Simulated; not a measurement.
# Ti2Ga3: a trial structure relaxed

Aim: relax Ti2Ga3 from this start, structure reported for this formula (P4/m, No. 83), and see where it ends.

Method: DFT r2SCAN, scalar-relativistic, plane waves, PAW.

## 1. The system as given

Symmetry: P4/m, No. 83, tetragonal system. The conventional cell has a = 6.284 Å, b = 6.284 Å, c = 4.010 Å, α = 90.00°, β = 90.00°, γ = 90.00°. Ti (site symmetry m) is surrounded by 9 Ga at 2.64 to 2.90 Å and 3 Ti at 2.87 to 2.96 Å. Around Ga (site symmetry 4/m) lie 4 Ga at 2.72 Å and 8 Ti at 2.90 Å. Ga (site symmetry 4/m) has 4 Ti at 2.64 Å and 8 Ga at 2.90 Å as nearest neighbours. Ga (site symmetry m) is surrounded by 6 Ga at 2.71 to 2.95 Å and 6 Ti at 2.72 to 2.85 Å.

As a file:

```
CELL_PARAMETERS angstrom
6.28400 0.00000 0.00000
0.00000 6.28400 0.00000
0.00000 0.00000 4.01000
ATOMIC_POSITIONS crystal
Ti 0.30900 0.12500 0.50000
Ti 0.87500 0.30900 0.50000
Ti 0.69100 0.87500 0.50000
Ti 0.12500 0.69100 0.50000
Ga 0.00000 0.00000 0.00000
Ga 0.50000 0.50000 0.50000
Ga 0.18600 0.39100 0.00000
Ga 0.60900 0.18600 0.00000
Ga 0.81400 0.60900 0.00000
Ga 0.39100 0.81400 0.00000
```

## 2. A first look at the start

Contents of input.yaml:

```yaml
crystal:
  lattice:
    - [6.284, 0.0, 0.0]
    - [0.0, 6.284, 0.0]
    - [0.0, 0.0, 4.01]
  atoms:
    - { symbol: Ti, position: [0.309, 0.125, 0.5] }
    - { symbol: Ti, position: [0.875, 0.309, 0.5] }
    - { symbol: Ti, position: [0.691, 0.875, 0.5] }
    - { symbol: Ti, position: [0.125, 0.691, 0.5] }
    - { symbol: Ga, position: [0.0, 0.0, 0.0] }
    - { symbol: Ga, position: [0.5, 0.5, 0.5] }
    - { symbol: Ga, position: [0.186, 0.391, 0.0] }
    - { symbol: Ga, position: [0.609, 0.186, 0.0] }
    - { symbol: Ga, position: [0.814, 0.609, 0.0] }
    - { symbol: Ga, position: [0.391, 0.814, 0.0] }
basis:
  ecutwfc: 500
kpoints:
  mp_grid: { grid: [4, 4, 4] }
hamiltonian:
  xc: r2scan
scf:
  occupations: { method: gaussian, width: 0.1 }
  lower_state_search: "off"
output:
  forces: true
  stress: true
  eigenvalues: true
```

The run is started by

```console
> dft run input.yaml --threads 4 --pin off --max-ram 10240MiB --backend cpu --events-out ev --progress --plain --runs-dir out
```

The log of the run:

```text
[... 37 lines left out ...]
SCF 1 converged in 9 iterations: F = -32764.173063 eV  dr2 = 8.07e-8
SCF converged after 9 iterations
Free energy (F): -32764.173063 eV
Harris-Foulkes:  -32764.173063 eV  (|F-HF|=1.83e-8)
Internal energy: -32764.143523 eV  (E = F + TS)
E sigma→0 (E₀):  -32764.158293 eV
Entropy (-TS):   -0.029540 eV (-2.954 meV/atom)
Fermi energy:    13.077889 eV
--- Per-component energies (eV) ---
  E_band       = -685.423475
  E_kinetic    = 1788.021852
  E_local      = -13051.587461  (includes V_loc(G=0)·N_el)
  E_nonlocal   = 2581.136122
  E_hartree    = 6043.988890
  E_xc         = -752.975533
  E_vxc        = -900.071766  (∫ρ·V_xc dr)
  E_paw        = -16237.483222  (= ΣΔE_a)
  E_vpaw       = -3247.758579  (= ΣTr[D̂ρ^β])
  E_aug_tail   = 0.000145  (compensation charges beyond the density's cutoff)
  E_vtau       = 56.863277  (kinetic-family band-sum trace: ∫τ·v_τ [+ j·A + Jᵃ·Aᵃ] dr)
  E_ewald      = -13130.312069
  E_core_change = -4.932248  (= ΣΔE_core)
  E_smearing   = -0.029540  (= −TS)
  E_closure    = -0.000000  (closes the sum)
  Σ components = -32764.173063   (vs F -32764.173063, Δ=0.00e0)
--- Forces (eV/Å), atoms counted from 1 ---
  atom   1  Ti    -0.20323604     0.12413547     0.00000000
  atom   2  Ti    -0.12413547    -0.20323604     0.00000000
  atom   3  Ti     0.20323604    -0.12413547     0.00000000
  atom   4  Ti     0.12413547     0.20323604     0.00000000
  atom   5  Ga    -0.00000000     0.00000000     0.00000000
  atom   6  Ga     0.00000000     0.00000000     0.00000000
  atom   7  Ga    -0.15951765     0.15181385     0.00000000
  atom   8  Ga    -0.15181385    -0.15951765     0.00000000
  atom   9  Ga     0.15951765    -0.15181385     0.00000000
  atom  10  Ga     0.15181385     0.15951765     0.00000000
  max |Σ_I F_I| component: 2.78e-17 eV/Å
--- Stress (GPa, compression-positive) ---
       -2.176143       0.000000       0.000000
       -0.000000      -2.176143       0.000000
        0.000000       0.000000      -3.004361
  P = ⅓ Tr σ = -2.4522 GPa (-24.522 kbar)
--- Band table (eV; the first three rows and the last of 18) ---
  k-point 0: bands = ["-46.1538", "-46.1176", "-46.1106", "-46.1106", "-21.4947", "-21.4558", "-21.4499", "-21.4499", "-21.4472", "-21.4253", "-21.3704", "-21.3704", "-21.2581", "-21.2342", "-21.1197", "-21.1197", "-2.3474", "-2.2412", "-2.2412", "-2.2380", "-2.1723", "-2.1399", "-2.1343", "-2.1215", "-2.1031", "-2.0931", "-2.0931", "-2.0866", "-2.0823", "-2.0823", "-2.0740", "-2.0335", "-2.0252", "-2.0252", "-2.0022", "-1.9819", "-1.9692", "-1.9439", "-1.9439", "-1.9117", "-1.9015", "-1.8997", "-1.8997", "-1.8596", "-1.8596", "-1.8474", "1.8206", "5.4179", "5.9780", "5.9780", "6.1887", "8.8156", "9.7817", "9.7817", "10.2776", "11.3962", "11.4618", "11.6086", "12.1473", "12.4194", "12.4194", "12.5947", "12.5947", "12.7209", "14.0377", "14.3417", "14.3802", "14.3802", "14.5791", "14.9176", "14.9452", "14.9452", "15.2012", "15.3510", "16.2982", "16.4058"]
  k-point 1: bands = ["-46.1534", "-46.1173", "-46.1103", "-46.1103", "-21.5055", "-21.4632", "-21.4576", "-21.4576", "-21.4459", "-21.4235", "-21.3692", "-21.3692", "-21.2575", "-21.2338", "-21.1193", "-21.1193", "-2.3397", "-2.2289", "-2.2289", "-2.2006", "-2.1623", "-2.1605", "-2.1378", "-2.1299", "-2.1044", "-2.1044", "-2.1037", "-2.0790", "-2.0710", "-2.0710", "-2.0650", "-2.0461", "-2.0176", "-2.0176", "-2.0005", "-1.9897", "-1.9465", "-1.9465", "-1.9463", "-1.9181", "-1.9181", "-1.9007", "-1.9003", "-1.8625", "-1.8625", "-1.8547", "2.4281", "5.7142", "6.3319", "6.4380", "6.4380", "7.7364", "9.7530", "10.0230", "10.0230", "10.5159", "10.9018", "11.1954", "11.1954", "11.3376", "12.5539", "12.7583", "13.0552", "13.0552", "13.4426", "14.2865", "14.5827", "14.5827", "14.7880", "14.7880", "15.0994", "15.1005", "15.7386", "15.8142", "15.8709", "15.8709"]
  k-point 2: bands = ["-46.1530", "-46.1170", "-46.1100", "-46.1100", "-21.5162", "-21.4706", "-21.4654", "-21.4654", "-21.4448", "-21.4217", "-21.3681", "-21.3681", "-21.2571", "-21.2334", "-21.1189", "-21.1189", "-2.3314", "-2.2053", "-2.2053", "-2.1872", "-2.1511", "-2.1483", "-2.1392", "-2.1320", "-2.1317", "-2.1317", "-2.0986", "-2.0817", "-2.0723", "-2.0494", "-2.0494", "-2.0324", "-2.0278", "-2.0066", "-2.0066", "-1.9952", "-1.9748", "-1.9748", "-1.9314", "-1.9314", "-1.9114", "-1.9005", "-1.8892", "-1.8710", "-1.8538", "-1.8538", "3.5718", "5.2984", "6.4686", "6.6719", "7.1112", "7.1112", "9.4268", "9.6611", "9.6611", "10.3601", "10.9238", "10.9238", "10.9895", "11.0743", "11.6867", "12.7236", "12.9222", "12.9222", "13.9143", "14.7302", "14.7302", "14.7797", "14.7797", "14.7833", "14.8377", "15.1104", "15.1104", "15.2818", "15.3319", "15.6900"]
  k-point 17: bands = ["-46.1349", "-46.1349", "-46.1264", "-46.0938", "-21.4927", "-21.4927", "-21.4837", "-21.4485", "-21.4067", "-21.4067", "-21.4047", "-21.3429", "-21.2669", "-21.2669", "-21.1529", "-21.0839", "-2.2487", "-2.2374", "-2.2230", "-2.2230", "-2.1683", "-2.1643", "-2.1446", "-2.1334", "-2.1251", "-2.1251", "-2.1120", "-2.1120", "-2.0794", "-2.0794", "-2.0539", "-2.0254", "-2.0083", "-1.9900", "-1.9795", "-1.9795", "-1.9482", "-1.9446", "-1.9446", "-1.9394", "-1.9254", "-1.9234", "-1.9234", "-1.8807", "-1.8713", "-1.7538", "5.1164", "5.1763", "5.3024", "5.3024", "5.9646", "8.6590", "8.6590", "9.4111", "10.6795", "10.6795", "10.8229", "11.9476", "12.1646", "12.2580", "12.2580", "12.3850", "12.5214", "12.5214", "12.5891", "14.3752", "14.3752", "14.5040", "14.8532", "14.8953", "15.0002", "15.0002", "15.1901", "15.4531", "15.8623", "16.4462"]
```

Wall time 9.6 s (4 threads of Intel Xeon Platinum 8375C at 2.90GHz (Ice Lake), shared host); peak memory 1 GiB.

The probe gives pressure -2.5 GPa, largest force 0.24 eV/Å, gap on this mesh none (metal). By this gap the next run takes a mesh of 6×6×10.

(Part 1 of 2 ends here.)
